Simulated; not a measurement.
# C2H6GeTe: one molecule under many settings, part 2 of 2

Gaussian basis; the settings change from run to run.

**7. B2GP-PLYP/def2-SVPD**

Set apart from the defaults: atoms shaken by 0.15 Å.

The input, in.yaml:

```yaml
crystal:
  periodic: [false, false, false]
  atoms:
    - {symbol: Ge, position_ang: [-0.753288, 1.277631, 0.207996]}
    - {symbol: C, position_ang: [0.222808, -0.118546, -0.564921]}
    - {symbol: C, position_ang: [0.980850, -1.131818, 0.430478]}
    - {symbol: Te, position_ang: [-0.684458, -1.948928, -0.431609]}
    - {symbol: H, position_ang: [-2.144551, 1.921308, -0.795551]}
    - {symbol: H, position_ang: [-1.388861, 0.823613, 1.538716]}
    - {symbol: H, position_ang: [-0.000401, 2.631767, 0.361726]}
    - {symbol: H, position_ang: [0.731164, -0.090994, -1.638707]}
    - {symbol: H, position_ang: [1.251665, -0.940103, 1.231740]}
    - {symbol: H, position_ang: [1.996879, -1.696416, -0.317382]}
basis:
  gaussian: {orbitals: def2-SVPD}
hamiltonian: {xc: {name: B2GP-PLYP}}
output: {forces: true}
```

On the command line:

```bash
$ dft run in.yaml --threads 4 --pin off --events-out ev --progress --plain --max-ram 10444MiB
```

The program printed, shortened:

```text
Functional definition: B2GP-PLYP
  name "B2GP-PLYP"
  cite "Karton, Tarnopolsky, Lamère, Schatz & Martin, J. Phys. Chem. A 112, 12868 (2008) doi:10.1021/jp801805p"
  cite "Becke, Phys. Rev. A 38, 3098 (1988) doi:10.1103/PhysRevA.38.3098"
  cite "Lee, Yang & Parr, Phys. Rev. B 37, 785 (1988) doi:10.1103/PhysRevB.37.785"
[...]
1692 factors; integrals over basis functions are off by at most 1.2e-3 eV
[...]
mean field -65935.35102371 eV, -2423.0794575352 hartree, gradient 6.7e-6 eV, S^2 0.000000; 0 other end points of the search recorded, 0 dependent functions left out
15 core orbitals not correlated: weight in the atoms' cores, before any rotation towards them, 1.000 or more for the frozen orbitals, at most 0.000 for the correlated occupied ones
reference -65935.35117362 eV, -2423.0794630444 hartree; 22, 22 occupied and 124, 124 virtual orbitals, 1692 factors
[...]
Atom 0 at    -0.753288     1.277631     0.207996 Å, force    -2.918327     3.061979    -0.784717 eV/Å
Atom 1 at     0.222808    -0.118546    -0.564921 Å, force     3.661483    -0.803178    -1.618482 eV/Å
Atom 2 at     0.980850    -1.131818     0.430478 Å, force    -0.294632    -3.362055   -19.036966 eV/Å
Atom 3 at    -0.684458    -1.948928    -0.431609 Å, force    -3.036448    -3.125138     0.046172 eV/Å
Atom 4 at    -2.144551     1.921308    -0.795551 Å, force     2.016669    -1.290931     1.319506 eV/Å
Atom 5 at    -1.388861     0.823613     1.538716 Å, force     0.282250    -0.007973    -0.206021 eV/Å
Atom 6 at    -0.000401     2.631767     0.361726 Å, force     0.141661    -0.456239     0.127309 eV/Å
Atom 7 at     0.731164    -0.090994    -1.638707 Å, force    -0.999468     0.594895     2.510995 eV/Å
Atom 8 at     1.251665    -0.940103     1.231740 Å, force     4.111858     3.364213    14.781037 eV/Å
Atom 9 at     1.996879    -1.696416    -0.317382 Å, force    -2.965045     2.024426     2.861165 eV/Å
Dipole moment:     0.313357    -0.105186     0.005053 e Å
```

It took 13 s on 4 threads, shared host; peak memory 0.65 GiB.

Largest force 19.334 eV/Å, dipole 1.59 D.

**8. wB97M-V/def2-mTZVPP**

This run has atoms shaken by 0.03 Å, a point charge of 2.00 e beside it.

The input, in.yaml:

```yaml
crystal:
  periodic: [false, false, false]
  atoms:
    - {symbol: Ge, position_ang: [-0.748986, 1.305970, 0.130251]}
    - {symbol: C, position_ang: [0.179193, -0.269371, -0.613059]}
    - {symbol: C, position_ang: [0.975097, -1.177944, 0.231917]}
    - {symbol: Te, position_ang: [-0.852929, -2.147525, -0.443196]}
    - {symbol: H, position_ang: [-1.950881, 1.609161, -0.704949]}
    - {symbol: H, position_ang: [-1.140815, 0.935976, 1.608695]}
    - {symbol: H, position_ang: [0.181399, 2.540375, 0.171064]}
    - {symbol: H, position_ang: [0.560675, -0.136016, -1.646172]}
    - {symbol: H, position_ang: [0.953876, -0.957177, 1.371584]}
    - {symbol: H, position_ang: [1.802547, -1.637701, -0.172419]}
basis:
  gaussian: {orbitals: def2-mTZVPP, point_charges: [{charge: 2.00, position_ang: [6.332, 0.183, 0.741]}]}
hamiltonian: {xc: {name: wB97M-V}}
output: {forces: true}
```

The command is unchanged.

The program printed, shortened:

```text
Functional definition: wB97M-V
  name "wB97M-V"
  cite "Mardirossian & Head-Gordon, J. Chem. Phys. 144, 214110 (2016) doi:10.1063/1.4952647"
  cite "Becke, J. Chem. Phys. 107, 8554 (1997) doi:10.1063/1.475007"
  cite "Vydrov & Van Voorhis, J. Chem. Phys. 133, 244103 (2010) doi:10.1063/1.3521275"
  # Of w^i u^j: cxij and so on, Table III.
[...]
  gx(w, u) = 1 - cx + cx01*u + cx10*w
  gss(w, u) = css00 + css04*u^4 + css10*w + css20*w^2 + css43*w^4*u^3
  gos(w, u) = cos00 + cos10*w + (cos20 + cos21*u)*w^2 + (cos60 + cos61*u)*w^6
[...]
      + integral(e_c_pw_mod_opposite_spin*gos(b97_w_opposite, b97_u_opposite)) + vv10(b, c)
1399 factors; integrals over basis functions are off by at most 1.5e-3 eV
329 factors; integrals over basis functions are off by at most 2.5e-5 eV
[...]
Atom 0 at    -0.748986     1.305970     0.130251 Å, force     0.202147    -0.372147     1.012840 eV/Å
Atom 1 at     0.179193    -0.269371    -0.613059 Å, force     0.583300     0.749309    -0.837473 eV/Å
Atom 2 at     0.975097    -1.177944     0.231917 Å, force    -2.186352     1.591752     2.852223 eV/Å
Atom 3 at    -0.852929    -2.147525    -0.443196 Å, force    -0.193373    -0.333494     0.118549 eV/Å
Atom 4 at    -1.950881     1.609161    -0.704949 Å, force    -0.394766     0.092726    -0.288105 eV/Å
Atom 5 at    -1.140815     0.935976     1.608695 Å, force     0.209186     0.139419    -0.700112 eV/Å
Atom 6 at     0.181399     2.540375     0.171064 Å, force     0.028452    -0.202904    -0.064081 eV/Å
Atom 7 at     0.560675    -0.136016    -1.646172 Å, force    -0.289808    -0.112096     0.658774 eV/Å
Atom 8 at     0.953876    -0.957177     1.371584 Å, force     0.212512    -0.583696    -2.049264 eV/Å
Atom 9 at     1.802547    -1.637701    -0.172419 Å, force     1.884127    -0.960890    -0.703870 eV/Å
Dipole moment:    -0.273499     0.114770    -0.092360 e Å
```

It took 8 s on 4 threads, shared host; peak memory 0.56 GiB.

Largest force 3.931 eV/Å, dipole 1.49 D.

**9. CAM-B3LYP/ANO-RCC-VTZP**

This run has D4 dispersion.

The input, in.yaml:

```yaml
crystal:
  periodic: [false, false, false]
  atoms:
    - {symbol: Ge, position_ang: [-0.722296, 1.280957, 0.161605]}
    - {symbol: C, position_ang: [0.213338, -0.245064, -0.606001]}
    - {symbol: C, position_ang: [0.954970, -1.173004, 0.240910]}
    - {symbol: Te, position_ang: [-0.876431, -2.134824, -0.432868]}
    - {symbol: H, position_ang: [-1.959873, 1.615187, -0.680700]}
    - {symbol: H, position_ang: [-1.121214, 0.901531, 1.594505]}
    - {symbol: H, position_ang: [0.217523, 2.505570, 0.189143]}
    - {symbol: H, position_ang: [0.581219, -0.132674, -1.621021]}
    - {symbol: H, position_ang: [0.952437, -1.019225, 1.314003]}
    - {symbol: H, position_ang: [1.843427, -1.649453, -0.156575]}
basis:
  gaussian: {orbitals: ANO-RCC-VTZP}
hamiltonian: {xc: {name: CAM-B3LYP}, dispersion: d4}
```

Same command.

The program printed, shortened:

```text
Functional definition: CAM-B3LYP
  name "CAM-B3LYP"
  cite "Yanai, Tew & Handy, Chem. Phys. Lett. 393, 51 (2004) doi:10.1016/j.cplett.2004.06.011"
  cite "Iikura, Tsuneda, Yanai & Hirao, J. Chem. Phys. 115, 3540 (2001) doi:10.1063/1.1383587"
  cite "Becke, Phys. Rev. A 38, 3098 (1988) doi:10.1103/PhysRevA.38.3098"
  cite "Lee, Yang & Parr, Phys. Rev. B 37, 785 (1988) doi:10.1103/PhysRevB.37.785"
  cite "Vosko, Wilk & Nusair, Can. J. Phys. 58, 1200 (1980) doi:10.1139/p80-159"
[...]
  # Exact exchange under (alpha + beta erf(omega r))/r, Becke's under what is left of 1/r.
[...]
2046 factors; their error is unknown
459 factors; integrals over basis functions are off by at most 2.4e-5 eV
[...]
mean field -244164.52893249 eV, -8972.8809376070 hartree, gradient 4.6e-5 eV, S^2 0.000000; 0 other end points of the search recorded, 0 dependent functions left out
reference -244164.52909765 eV, -8972.8809436767 hartree; 51, 51 occupied and 204, 204 virtual orbitals, 2046 factors
Total energy: -244164.76166129 eV, -8972.8894902328 hartree
Relativity: scalar
```

Wall time 13 s (4 threads, shared host); peak memory 1.3 GiB.

**10. RPA/STO-3G**

Set apart from the defaults: charge -1, multiplicity 2, restricted open-shell orbitals.

in.yaml, as its differences from that of step 9:

```diff
@@ -14,3 +14,6 @@
 basis:
-  gaussian: {orbitals: ANO-RCC-VTZP}
-hamiltonian: {xc: {name: CAM-B3LYP}, dispersion: d4}
+  gaussian: {orbitals: STO-3G}
+total_charge: -1
+magnetization: {spin_polarized: false, initial_magnetization: 1}
+hamiltonian: {xc: {name: HF}}
+correlation: {method: rpa}
```

Same command.

The program printed:

```text
Functional definition: HF
  name "HF"
  cite "Fock, Z. Phys. 61, 126 (1930) doi:10.1007/BF01340294"
  parent pbe
  exchange = exact_x
  correlation = 0
697 factors; integrals over basis functions are off by at most 3.8e-5 eV
mean field evaluation 1: about -236109.3935 eV, gradient 2.1e1 eV
mean field evaluation 2: about -236109.4938 eV, gradient 2.1e1 eV
mean field evaluation 4: about -236112.1430 eV, gradient 2.1e0 eV
mean field evaluation 8: about -236112.1893 eV, gradient 1.6e-1 eV
mean field evaluation 16: about -236109.8266 eV, gradient 1.1e1 eV
mean field -236112.19248304 eV, -8676.9630311594 hartree, gradient 1.8e-6 eV, S^2 0.750000; 2 other end points of the search recorded, 0 dependent functions left out
mean field evaluation 32: about -236112.4598 eV, gradient 1.4e-1 eV
29 core orbitals not correlated: weight in the atoms' cores, before any rotation towards them, 1.000 or more for the frozen orbitals, at most 0.000 for the correlated occupied ones
reference -236112.19248304 eV, -8676.9630311594 hartree; 23, 22 occupied and 9, 10 virtual orbitals, 697 factors
Total energy: -236117.81780074 eV, -8677.1697577720 hartree
```

Run time: 1.8 s. Hardware: 4 threads, shared host.

**11. The runs in one table**

| level | charge | multiplicity | geometry | functions | energy (eV) | time |
| --- | --- | --- | --- | --- | --- | --- |
| r2SCANh/def2-TZVPP | 0 | 1 | relaxed | 244 | -65984.104 | 17 s |
| B3LYP5/def2-TZVPP | 0 | 1 | relaxed | 244 | -66447.344 | 8.5 s |
| wPBEh/def2-TZVPD | 0 | 1 | relaxed | 241 | -65973.910 | 4.3 s |
| HSE06/def2-TZVPP | 0 | 1 | relaxed | 244 | -65973.951 | 7 s |
| B3LYP5/def2-TZVPD | 0 | 1 | relaxed, point charge | 241 | -66447.280 | 4.9 s |
| B2GP-PLYP/def2-SVPD | 0 | 1 | shaken | 161 | -65943.064 | 13 s |
| wB97M-V/def2-mTZVPP | 0 | 1 | shaken, point charge | 140 | -65977.463 | 8 s |
| CAM-B3LYP/ANO-RCC-VTZP | 0 | 1 | relaxed | 255 | -244164.762 | 13 s |
| RPA/STO-3G | -1 | 2 | relaxed | 61 | -236117.818 | 1.8 s |

**12. Summary of results**

The summary covers parts 1 to 2.

```
                                         quantity                     value
                                             runs                         9
                                         quickest         RPA/STO-3G, 1.8 s
                                          slowest  r2SCANh/def2-TZVPP, 17 s
spread of total energies, same state and geometry               178190.9 eV
                  dipole, same state and geometry            1.50 to 1.54 D
```

**Reading.** Run time spans a factor of 10, from RPA/STO-3G to r2SCANh/def2-TZVPP. The jobs differ in tasks and options as well as level. Total energies at one charge and spin differ by 178191 eV between levels, so only differences within one level mean anything. Some of these runs are scalar-relativistic and others not, which shifts the totals of all-electron atoms past neon by eV; core potentials, where a basis has them, take the core out of the total altogether. At the PBE0-D4/def2-TZVP geometry and in the same state, runs without warnings or point charges leave forces up to 0.65 eV/Å (B3LYP5/def2-TZVPP), against 19.3 eV/Å where the atoms were moved.
